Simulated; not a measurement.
# InSb: a line through an energy map

One line of a two-coordinate grid on InSb (F-43m, No. 216; 2 atoms in the cell): equal normal strain along x, y and z is varied, at equal engineering shear yz, xz and xy = 4 %.

Method: DFT LDA, scalar-relativistic, plane waves, PAW.

3 further runs of the same task are left out: 1 that didn't finish, 2 set aside as unsound or not needed.

## 1. The system as given

The structure is cubic, space group F-43m (No. 216). Conventional cell: a = 6.450 Å, b = 6.450 Å, c = 6.450 Å, α = 90.00°, β = 90.00°, γ = 90.00°. In (site symmetry -43m) has 4 Sb at 2.79 Å as nearest neighbours. Sb (site symmetry -43m) is surrounded by 4 In at 2.79 Å.

Structure file:

```cif
data_structure
_symmetry_space_group_name_H-M 'P 1'
_symmetry_Int_Tables_number 1
_cell_length_a 4.5609
_cell_length_b 4.5609
_cell_length_c 4.5609
_cell_angle_alpha 60.000
_cell_angle_beta 60.000
_cell_angle_gamma 60.000
_cell_volume 67.09
loop_
_atom_site_label
_atom_site_type_symbol
_atom_site_fract_x
_atom_site_fract_y
_atom_site_fract_z
_atom_site_occupancy
In1 In 0.00000 0.00000 0.00000 1
Sb1 Sb 0.75000 0.75000 0.75000 1
```

It is the result of an earlier relaxation at this level (volume 33.54 Å³/atom; gap on the mesh: none (metal)).

## 2. What is varied

The energy is mapped over two homogeneous strains; x, y and z are the crystal's own axes (z along the conventional c), which in the input's Cartesian frame point along (1.00, 0.00, 0.00), (0.00, 0.00, -1.00), (0.00, 1.00, 0.00).

- equal engineering shear yz, xz and xy: 5 values from −4 to 4 %
- equal normal strain along x, y and z: 5 values from −3.0 to 3.0 %

Nothing else is relaxed (fractional coordinates fixed). Energies count from the relaxed crystal. Points are written as (first, second).

## 3. Point (4 %, −3.0 %)

The input, input.yaml:

```yaml
crystal:
  lattice:
    - [0.0, 3.0638086002, 3.0638086002]
    - [3.0638086002, 0.0, 3.0638086002]
    - [3.1928110676, 3.1928110676, -0.1290024674]
  atoms:
    - { symbol: In, position: [0.0, 0.0, 0.0] }
    - { symbol: Sb, position: [0.75, 0.75, 0.75] }
basis:
  ecutwfc: 420
kpoints:
  mp_grid: { grid: [12, 12, 12] }
hamiltonian:
  xc: lda
  pseudopotentials: { kind: paw }
scf:
  occupations: { method: gaussian, width: 0.15 }
output:
  forces: true
  stress: true
  eigenvalues: true
  write_density: true
  write_potential: true
  elf: true
  volumetric_format: npy
```

On the command line:

```bash
$ dft run input.yaml --threads 1 --pin off --max-ram 2048MiB --backend cpu --events-out ev --progress --plain --runs-dir out
```

Output:

```text
Warning: RAYON_NUM_THREADS=1 ignored (pool sized by the plan → 1); use --threads N
Engine: dft, aarch64-unknown-linux-gnu
Pseudopotentials: kind: paw
Pseudopotential: In, paw, valence charge 13, recommended cutoff 420 eV (normal), In.paw
Pseudopotential: Sb, paw, valence charge 15, recommended cutoff 420 eV (normal), Sb.paw
Functional definition: SPW92
  exchange = slater_x
  correlation = pw_c
Crystal: 2 atoms, lattice volume = 61.152 Å³
Basis set: ecut = 420 eV, 1219 PW (Γ)
Bands: 18, of which v1, the nominal top of the filled ones, is band 14 counted from 1 (13 counted from 0)
Symmetry: 6 space group operations
Space group: R3m (ITA 160), of the structure as read, at distance tolerance 3.9e-5 Å
k-points: 189 of 1728 (time reversal used)
Non-local potential: In, projectors of the file, l = 0: 2, l = 1: 2, l = 2: 2, l = 3: 2
Non-local potential: Sb, projectors of the file, l = 0: 2, l = 1: 2, l = 2: 2, l = 3: 2
PAW form: soft (Blöchl's): semilocal exchange-correlation on the pseudo side does not see the compensation charge
PAW frozen core: In, regenerated for the run's functional, and the local potential with it (the file was generated under x = pbe(κ = 0.804, μ = 0.2195149727645171), c = pbe(β = 0.06672455060314922))
PAW frozen core: Sb, regenerated for the run's functional, and the local potential with it (the file was generated under x = pbe(κ = 0.804, μ = 0.2195149727645171), c = pbe(β = 0.06672455060314922))
PAW one-centre angular grid: In, 590 points (default); XC on 64 Gauss nodes
PAW one-centre angular grid: Sb, 590 points (default); XC on 64 Gauss nodes
Initial density: superposition of atomic densities (neutral atoms: chi_scale 0, normalization atom), corrected by the library's trained network
Initial wavefunctions: pseudopotential atomic-orbital guess
Functional: x = slater, c = lda
SCF iter   1: F=—  HF=-11793.013459 eV  |F-HF|=—  |Δ(HF+E_count)|=         —  Δρ=7.10e-3  dr2=1.72e-2  ethr=1.77e-3  ⟨swp⟩=5.5  Hψ=18120  notcnv=0
preconditioner: auto → none  [insulator: Δε(μ)=0.263 eV  Ē_g=14.377 eV  σ=0.150 eV  W_gap=0.57  n_scr=14 (ndim 8)  ℏωp=20.1 eV  f_vac=0.078  D(μ)=0.02/eV (n_scr^D=0)  ε∞_Penn≈3.0]
SCF iter   2: F=—  HF=-11793.006830 eV  |F-HF|=—  |Δ(HF+E_count)|=   6.63e-3  Δρ=2.27e-3  dr2=1.24e-3  ethr=6.16e-5  ⟨swp⟩=2.6  Hψ=7490  notcnv=0
SCF iter   3: F=—  HF=-11793.006771 eV  |F-HF|=—  |Δ(HF+E_count)|=   5.90e-5  Δρ=6.65e-4  dr2=1.07e-4  ethr=4.43e-6  ⟨swp⟩=1.2  Hψ=3514  notcnv=0
SCF iter   4: F=—  HF=-11793.006779 eV  |F-HF|=—  |Δ(HF+E_count)|=   7.31e-6  Δρ=5.95e-5  dr2=2.30e-6  ethr=3.83e-7  ⟨swp⟩=1.2  Hψ=3667  notcnv=0
SCF iter   5: F=—  HF=-11793.006778 eV  |F-HF|=—  |Δ(HF+E_count)|=   5.54e-7  Δρ=1.17e-5  dr2=1.38e-7  ethr=8.21e-9  ⟨swp⟩=2.0  Hψ=5104  notcnv=0
SCF iter   6: F=-11793.006778 eV  HF=-11793.006778 eV  |F-HF|=4.78e-9  |Δ(HF+E_count)|=   3.76e-8  Δρ=3.43e-6  dr2=7.61e-9  ethr=3.57e-10  ⟨swp⟩=10.5  Hψ=24292  notcnv=0
SCF 1 converged in 6 iterations: F = -11793.006778 eV  dr2 = 7.61e-9
SCF converged after 6 iterations
Free energy (F): -11793.006778 eV
Harris-Foulkes:  -11793.006778 eV  (|F-HF|=4.78e-9)
Internal energy: -11793.006581 eV  (E = F + TS)
E sigma→0 (E₀):  -11793.006679 eV
Entropy (-TS):   -0.000197 eV (-0.099 meV/atom)
Fermi energy:    8.687688 eV
--- Per-component energies (eV) ---
  E_band       = -235.879474
  E_kinetic    = 456.178121
  E_local      = -3079.757842  (includes V_loc(G=0)·N_el)
  E_nonlocal   = 737.616264
  E_hartree    = 1326.003711
  E_xc         = -352.869198
  E_vxc        = -200.353284  (∫ρ·V_xc dr)
  E_paw        = -8443.633518  (= ΣΔE_a)
  E_vpaw       = -801.570213  (= ΣTr[D̂ρ^β])
  E_aug_tail   = 0.000023  (compensation charges beyond the density's cutoff)
  E_ewald      = -2437.387501
  E_core_change = 0.843360  (= ΣΔE_core)
  E_smearing   = -0.000197  (= −TS)
  E_closure    = 0.000000  (closes the sum)
  Σ components = -11793.006778   (vs F -11793.006778, Δ=0.00e0)
--- Forces (eV/Å), atoms counted from 1 ---
  atom   1  In     0.39293618     0.39293618    -0.39293618
  atom   2  Sb    -0.39292522    -0.39292522     0.39292522
  max |Σ_I F_I| component: 1.10e-5 eV/Å
--- Stress (GPa, compression-positive) ---
        5.761130      -2.544519       2.544519
       -2.544519       5.761130       2.544519
        2.544519       2.544519       5.761130
  P = ⅓ Tr σ = 5.7611 GPa (57.611 kbar)
--- Band table (eV; the first three rows and the last of 189) ---
  k-point 0: bands = ["-20.2109", "-20.2109", "-20.1999", "-20.1801", "-20.1801", "-6.3267", "-6.3267", "-6.3029", "-6.1946", "-6.1946", "-3.0354", "8.2434", "8.5837", "8.5837", "8.6757", "11.0637", "11.6755", "11.6755"]
  k-point 1: bands = ["-20.2108", "-20.2108", "-20.1999", "-20.1800", "-20.1800", "-6.3250", "-6.3250", "-6.3071", "-6.1946", "-6.1946", "-2.9706", "7.0637", "8.4878", "8.4878", "9.5943", "11.2410", "11.8042", "11.8042"]
  k-point 2: bands = ["-20.2107", "-20.2107", "-20.1999", "-20.1799", "-20.1799", "-6.3207", "-6.3207", "-6.3187", "-6.1947", "-6.1947", "-2.7821", "5.7102", "8.2598", "8.2598", "9.9179", "12.0967", "12.0967", "12.0996"]
  k-point 188: bands = ["-20.2101", "-20.2096", "-20.1977", "-20.1793", "-20.1782", "-6.4327", "-6.2799", "-6.2481", "-6.2070", "-6.1971", "-0.7336", "2.2995", "4.9352", "6.1082", "11.0059", "11.7700", "14.0886", "14.9875"]
```

It took 41 s on 1 thread of Arm Neoverse N1, shared host; peak memory 0.47 GiB.

Axes a, b and c in the maps are those of this run's conventional cell (a, b, c = 4.333, 4.333, 11.284 Å).

Density in a lattice plane of the grid's cell (edges 4.33 and 11.28 Å, at 0.000 of the third edge), which holds In and Sb.

Ten even steps from '0' (0.01 e/Å³) to '9' (21.48 e/Å³):
```
1000000000
0000000000
0000000000
0000000000
0000000000
0000000000
0000000000
0000000000
0000000000
0000000000
0000000000
0000000000
0000000000
2000000000
9300000003
2000000000
0000000000
0000000000
1000000000
6200000002
```
Columns run along the first of these edges and rows up along the second, over one cell in 10 and 20 even steps from the bottom left corner. Atoms in the plane (fractional): In at (0.00, 0.00), Sb at (1.00, 0.25).

ELF in the same plane.

Values, 12 rows by 6 columns:
```
0.29 0.26 0.56 0.48 0.56 0.26
0.08 0.12 0.32 0.45 0.32 0.12
0.01 0.04 0.17 0.25 0.17 0.04
0.02 0.14 0.41 0.40 0.41 0.14
0.02 0.16 0.56 0.60 0.56 0.16
0.01 0.05 0.32 0.49 0.32 0.05
0.15 0.13 0.18 0.23 0.18 0.13
0.36 0.49 0.42 0.25 0.42 0.49
0.00 0.25 0.55 0.24 0.55 0.25
0.40 0.51 0.33 0.05 0.33 0.51
0.24 0.25 0.18 0.06 0.18 0.25
0.00 0.21 0.40 0.47 0.40 0.21
```
Columns run along the first of these edges and rows up along the second, over one cell in 6 and 12 even steps from the bottom left corner. Atoms in the plane (fractional): In at (0.00, 0.00), Sb at (1.00, 0.25).

Both are smooth fields of the valence electrons: close to the nuclei they are not physical.

Maxima of ELF outside the ion cores: 0.64 beside Sb, off the lines to its neighbours, 1.4 Å from Sb; 0.64 on the Sb–In line, 1.3 Å from Sb; 0.62 between the atoms, 1.4 Å from Sb.

On the map this point reads 76.1 meV/atom.

## 4. The run at (4 %, −1.5 %)

The input, input.yaml:

```yaml
crystal:
  lattice:
    - [0.0, 3.1121845254, 3.1121845254]
    - [3.1121845254, 0.0, 3.1121845254]
    - [3.2411869928, 3.2411869928, -0.1290024674]
  atoms:
    - { symbol: In, position: [0.0, 0.0, 0.0] }
    - { symbol: Sb, position: [0.75, 0.75, 0.75] }
basis:
  ecutwfc: 420
kpoints:
  mp_grid: { grid: [12, 12, 12] }
hamiltonian:
  xc: lda
  pseudopotentials: { kind: paw }
scf:
  occupations: { method: gaussian, width: 0.15 }
output:
  forces: true
  stress: true
  eigenvalues: true
```

On the command line:

```bash
$ dft run input.yaml --threads 1 --pin off --max-ram 2048MiB --backend cpu --events-out ev --progress --plain --runs-dir out
```

Output, shortened:

```text
Warning: RAYON_NUM_THREADS=1 ignored (pool sized by the plan → 1); use --threads N
[...]
[... 4 set-up lines as earlier in the session ...]
[...]
Crystal: 2 atoms, lattice volume = 64.036 Å³
Basis set: ecut = 420 eV, 1267 PW (Γ)
Bands: 18, of which v1, the nominal top of the filled ones, is band 14 counted from 1 (13 counted from 0)
[... 1 set-up line as earlier in the session ...]
Space group: R3m (ITA 160), of the structure as read, at distance tolerance 4.0e-5 Å
k-points: 189 of 1728 (time reversal used)
[...]
SCF iter   1: F=—  HF=-11793.091275 eV  |F-HF|=—  |Δ(HF+E_count)|=         —  Δρ=7.02e-3  dr2=1.90e-2  ethr=1.77e-3  ⟨swp⟩=5.5  Hψ=18084  notcnv=0
[...]
SCF iter   6: F=-11793.083914 eV  HF=-11793.083914 eV  |F-HF|=3.09e-9  |Δ(HF+E_count)|=   2.30e-8  Δρ=2.92e-6  dr2=6.02e-9  ethr=3.57e-10  ⟨swp⟩=6.3  Hψ=15380  notcnv=0
[...]
SCF converged after 6 iterations
Free energy (F): -11793.083914 eV
[...]
E sigma→0 (E₀):  -11793.083779 eV
Entropy (-TS):   -0.000269 eV (-0.135 meV/atom)
Fermi energy:    8.004695 eV
[...]
--- Forces (eV/Å), atoms counted from 1 ---
  atom   1  In     0.31422608     0.31422608    -0.31422608
  atom   2  Sb    -0.31422224    -0.31422224     0.31422224
[...]
--- Stress (GPa, compression-positive) ---
        2.748108      -2.136930       2.136930
       -2.136930       2.748108       2.136930
        2.136930       2.136930       2.748108
  P = ⅓ Tr σ = 2.7481 GPa (27.481 kbar)
--- Band table (eV; the first three rows and the last of 189) ---
  k-point 0: bands = ["-20.7627", "-20.7627", "-20.7539", "-20.7368", "-20.7368", "-6.8398", "-6.8398", "-6.8194", "-6.7255", "-6.7255", "-3.3528", "7.5245", "7.8754", "7.9245", "7.9245", "10.4286", "11.0251", "11.0251"]
[...]
```

Run time: 32 s. Hardware: 1 thread of Arm Neoverse N1, shared host; peak memory 0.49 GiB.

On the map this point reads 37.5 meV/atom.

(Continued in part 2 of 2.)
